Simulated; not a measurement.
# The cluster B2O3: one molecule under many settings

How do the results and run time of the cluster B2O3 respond when the settings are drawn wide?

Computed with an electronic-structure code, Gaussian basis. Level: the settings change from run to run.

1 further run of the same task is left out (set aside as unsound or not needed). Runs told in other sessions of the task aren't counted.

### Step 1. The relaxed structure

The structure was relaxed beforehand with PBE-D4/def2-SVP.

5 atoms, charge 0, spin multiplicity 1.

Atoms are counted from 1 here; the program's logs count them from 0.

Bond lengths: B1–O4 1.318 Å, B1–O5 1.219 Å, B2–O3 1.219 Å, B2–O4 1.318 Å. Angles: O4–B1–O5 179.9°, O3–B2–O4 179.9°, B1–O4–B2 178.2°.

### Step 2. LC-wPBE/def2-TZVPP

This run has unrestricted orbitals, a point charge of 2.00 e beside it.

Contents of in.yaml:

```yaml
crystal:
  periodic: [false, false, false]
  atoms:
    - {symbol: B, position_ang: [1.173719, -0.599127, -0.026037]}
    - {symbol: B, position_ang: [-1.174423, 0.597923, 0.021591]}
    - {symbol: O, position_ang: [-2.258415, 1.155270, 0.058876]}
    - {symbol: O, position_ang: [-0.003074, -0.005159, -0.021846]}
    - {symbol: O, position_ang: [2.262183, -1.148917, -0.032593]}
basis:
  gaussian: {orbitals: def2-TZVPP, point_charges: [{charge: 2.00, position_ang: [6.901, -0.470, -0.273]}]}
magnetization: {spin_polarized: true, initial_magnetization: 0}
hamiltonian: {xc: {name: LC-wPBE}}
output: {forces: true}
```

Command:

```bash
$ dft run in.yaml --threads 4 --pin off --events-out ev --progress --plain --max-ram 3916MiB
```

Output:

```text
Functional definition: LC-wPBE
  name "LC-wPBE"
  cite "Vydrov & Scuseria, J. Chem. Phys. 125, 234109 (2006) doi:10.1063/1.2409292"
  cite "Heyd & Scuseria, J. Chem. Phys. 120, 7274 (2004) doi:10.1063/1.1668634"
  cite "Ernzerhof & Perdew, J. Chem. Phys. 109, 3313 (1998) doi:10.1063/1.476928"
  cite "Perdew, Burke & Ernzerhof, Phys. Rev. Lett. 77, 3865 (1996) doi:10.1103/PhysRevLett.77.3865"
  parent pbe
  parameter omega = 0.4/bohr
  exchange = pbe_x_sr(omega) + exact_x_lr(omega)
  correlation = pbe_c
791 factors; their error is unknown
248 factors; integrals over basis functions are off by at most 4.8e-5 eV
mean field evaluation 1: about -7484.4923 eV, gradient 5.8e1 eV
mean field evaluation 2: about -7473.6463 eV, gradient 8.3e1 eV
mean field evaluation 4: about -7495.9300 eV, gradient 3.5e0 eV
mean field evaluation 8: about -7495.9674 eV, gradient 1.1e-1 eV
mean field evaluation 16: about -7495.9675 eV, gradient 9.7e-6 eV
mean field -7495.96747235 eV, -275.4717236595 hartree, gradient 9.7e-6 eV, S^2 0.000000; 0 other end points of the search recorded, 0 dependent functions left out
the calculation of the forces begins
reference -7495.96747235 eV, -275.4717236598 hartree; 17, 17 occupied and 138, 138 virtual orbitals, 791 factors
Total energy: -7495.96747235 eV, -275.4717236598 hartree
Atom 0 at     1.173719    -0.599127    -0.026037 Å, force    -0.818788     0.130201     0.031704 eV/Å
Atom 1 at    -1.174423     0.597923     0.021591 Å, force    -2.049415     0.940114     0.077510 eV/Å
Atom 2 at    -2.258415     1.155270     0.058876 Å, force     1.731961    -0.829733    -0.059041 eV/Å
Atom 3 at    -0.003074    -0.005159    -0.021846 Å, force     1.533709    -0.714647    -0.032173 eV/Å
Atom 4 at     2.262183    -1.148917    -0.032593 Å, force    -0.146176     0.571726    -0.035246 eV/Å
Dipole moment:    -0.325998     0.076908    -0.001251 e Å
```

Run time: 1.6 s. Hardware: 4 threads of Arm Neoverse V2, shared host.

Largest force 2.256 eV/Å, dipole 1.61 D, ⟨S²⟩ 0.000.

### Step 3. HSE06/x2c-TZVPPall

Edit in.yaml of step 2 so:

```diff
@@ -9,5 +9,5 @@
 basis:
-  gaussian: {orbitals: def2-TZVPP, point_charges: [{charge: 2.00, position_ang: [6.901, -0.470, -0.273]}]}
-magnetization: {spin_polarized: true, initial_magnetization: 0}
-hamiltonian: {xc: {name: LC-wPBE}}
+  gaussian: {orbitals: x2c-TZVPPall}
+hamiltonian: {xc: {name: HSE06}}
+scf: {omitted_lower_state_checks: [starts]}
 output: {forces: true}
```

Same command.

Output, shortened:

```text
Functional definition: HSE06
  name "HSE06"
  cite "Heyd, Scuseria & Ernzerhof, J. Chem. Phys. 118, 8207 (2003) doi:10.1063/1.1564060"
  cite "Krukau, Vydrov, Izmaylov & Scuseria, J. Chem. Phys. 125, 224106 (2006) doi:10.1063/1.2404663"
  cite "Heyd & Scuseria, J. Chem. Phys. 120, 7274 (2004) doi:10.1063/1.1668634"
  cite "Ernzerhof & Perdew, J. Chem. Phys. 109, 3313 (1998) doi:10.1063/1.476928"
  cite "Perdew, Burke & Ernzerhof, Phys. Rev. Lett. 77, 3865 (1996) doi:10.1103/PhysRevLett.77.3865"
  parent pbe
[...]
  # The whole range is PBE's own exchange, as in plane waves. The composition of these papers is wPBEh.
[...]
793 factors; their error is unknown
54 factors; integrals over basis functions are off by at most 2.9e-5 eV
[...]
mean field -7496.61862829 eV, -275.4956531991 hartree, gradient 3.2e-5 eV, S^2 0.000000; 0 other end points of the search recorded, 0 dependent functions left out
[...]
reference -7496.61867122 eV, -275.4956547768 hartree; 17, 17 occupied and 138, 138 virtual orbitals, 793 factors
Total energy: -7496.61867122 eV, -275.4956547768 hartree
Relativity: scalar
Atom 0 at     1.173719    -0.599127    -0.026037 Å, force     0.513035    -0.254378     0.007120 eV/Å
Atom 1 at    -1.174423     0.597923     0.021591 Å, force    -0.507431     0.264126     0.026726 eV/Å
Atom 2 at    -2.258415     1.155270     0.058876 Å, force     1.044419    -0.537496    -0.036787 eV/Å
Atom 3 at    -0.003074    -0.005159    -0.021846 Å, force    -0.000528    -0.001151    -0.002072 eV/Å
Atom 4 at     2.262183    -1.148917    -0.032593 Å, force    -1.049496     0.528899     0.005013 eV/Å
Dipole moment:    -0.001649    -0.002803    -0.011071 e Å
Checks for a lower state left out: starts
```

It took 1.2 s on 4 threads of Arm Neoverse V2, shared host.

Largest force 1.175 eV/Å, dipole 0.06 D.

### Step 4. wB97X/x2c-TZVPPall

Options: atoms shaken by 0.15 Å.

Contents of in.yaml:

```yaml
crystal:
  periodic: [false, false, false]
  atoms:
    - {symbol: B, position_ang: [1.042312, -0.727313, -0.044276]}
    - {symbol: B, position_ang: [-1.216202, 0.722739, -0.137837]}
    - {symbol: O, position_ang: [-2.048398, 1.160079, -0.290826]}
    - {symbol: O, position_ang: [0.144537, 0.180924, -0.152961]}
    - {symbol: O, position_ang: [2.421200, -1.029627, -0.079395]}
basis:
  gaussian: {orbitals: x2c-TZVPPall}
hamiltonian: {xc: {name: wB97X}}
scf: {omitted_lower_state_checks: [starts]}
output: {forces: true}
```

Same command.

Output, shortened:

```text
Functional definition: wB97X
  name "wB97X"
  cite "Chai & Head-Gordon, J. Chem. Phys. 128, 084106 (2008) doi:10.1063/1.2834918"
  cite "Becke, J. Chem. Phys. 107, 8554 (1997) doi:10.1063/1.475007"
[...]
  # The coefficients of nought are those of the uniform gas.
[...]
      + exact_x_lr(omega)
[...]
      + integral(e_c_pw_opposite_spin*poly(b97_u_opposite, 1, cos1, cos2, cos3, cos4))
[...]
793 factors; their error is unknown
173 factors; integrals over basis functions are off by at most 2.1e-5 eV
[...]
mean field -7496.49123715 eV, -275.4909716611 hartree, gradient 7.7e-5 eV, S^2 0.000000; 0 other end points of the search recorded, 0 dependent functions left out
[...]
reference -7496.49120135 eV, -275.4909703455 hartree; 17, 17 occupied and 138, 138 virtual orbitals, 793 factors
Total energy: -7496.49120135 eV, -275.4909703455 hartree
Relativity: scalar
Atom 0 at     1.042312    -0.727313    -0.044276 Å, force    10.522665    -0.867397    -0.484531 eV/Å
Atom 1 at    -1.216202     0.722739    -0.137837 Å, force    48.649376   -24.936082     7.402920 eV/Å
Atom 2 at    -2.048398     1.160079    -0.290826 Å, force   -45.128587    23.462071    -7.728863 eV/Å
Atom 3 at     0.144537     0.180924    -0.152961 Å, force    -4.994421     1.521628     0.373463 eV/Å
Atom 4 at     2.421200    -1.029627    -0.079395 Å, force    -9.049032     0.819779     0.437011 eV/Å
Dipole moment:    -0.751512     0.090775     0.111669 e Å
Checks for a lower state left out: starts
```

Wall time 2.3 s (4 threads of Arm Neoverse V2, shared host).

Largest force 55.167 eV/Å, dipole 3.68 D.

### Step 5. wB97M-V/def2-TZVP

Options: coordinates scaled by 0.92, relativity set to none.

Contents of in.yaml:

```yaml
crystal:
  periodic: [false, false, false]
  atoms:
    - {symbol: B, position_ang: [1.079822, -0.551197, -0.023954]}
    - {symbol: B, position_ang: [-1.080469, 0.550089, 0.019864]}
    - {symbol: O, position_ang: [-2.077742, 1.062848, 0.054166]}
    - {symbol: O, position_ang: [-0.002828, -0.004747, -0.020098]}
    - {symbol: O, position_ang: [2.081209, -1.057003, -0.029986]}
basis:
  gaussian: {orbitals: def2-TZVP}
hamiltonian: {xc: {name: wB97M-V}, pseudopotentials: {relativity: none}}
scf: {omitted_lower_state_checks: [starts]}
```

The command is unchanged.

Output, shortened:

```text
Functional definition: wB97M-V
  name "wB97M-V"
  cite "Mardirossian & Head-Gordon, J. Chem. Phys. 144, 214110 (2016) doi:10.1063/1.4952647"
  cite "Becke, J. Chem. Phys. 107, 8554 (1997) doi:10.1063/1.475007"
  cite "Vydrov & Van Voorhis, J. Chem. Phys. 133, 244103 (2010) doi:10.1063/1.3521275"
  # Of w^i u^j: cxij and so on, Table III.
[...]
  gx(w, u) = 1 - cx + cx01*u + cx10*w
  gss(w, u) = css00 + css04*u^4 + css10*w + css20*w^2 + css43*w^4*u^3
  gos(w, u) = cos00 + cos10*w + (cos20 + cos21*u)*w^2 + (cos60 + cos61*u)*w^6
[...]
      + integral(e_c_pw_mod_opposite_spin*gos(b97_w_opposite, b97_u_opposite)) + vv10(b, c)
[...]
791 factors; their error is unknown
170 factors; integrals over basis functions are off by at most 2.5e-5 eV
[...]
mean field -7497.52264815 eV, -275.5288753161 hartree, gradient 8.4e-6 eV, S^2 0.000000; 0 other end points of the search recorded, 0 dependent functions left out
reference -7497.52270148 eV, -275.5288772760 hartree; 17, 17 occupied and 138, 138 virtual orbitals, 791 factors
Total energy: -7497.52270148 eV, -275.5288772760 hartree
Checks for a lower state left out: starts
```

Run time: 2.4 s. Hardware: 4 threads of Arm Neoverse V2, shared host.

### Step 6. All runs side by side

```
             level  charge  multiplicity               geometry  functions  energy (eV)   time
LC-wPBE/def2-TZVPP       0             1  relaxed, point charge        155    -7495.967  1.6 s
HSE06/x2c-TZVPPall       0             1                relaxed        155    -7496.619  1.2 s
wB97X/x2c-TZVPPall       0             1                 shaken        155    -7496.491  2.3 s
 wB97M-V/def2-TZVP       0             1                 scaled        155    -7497.523  2.4 s
```

### Step 7. Outcome

```
quantity                      value
    runs                          4
quickest  HSE06/x2c-TZVPPall, 1.2 s
 slowest   wB97M-V/def2-TZVP, 2.4 s
```

What this shows: The runs differ in state or geometry as well as level, so their energies can't be set against each other. The times lie within a factor of two. At the PBE-D4/def2-SVP geometry and in the same state, the sound runs without point charges leave forces up to 1.18 eV/Å (HSE06/x2c-TZVPPall), against 55.2 eV/Å where the atoms were moved.
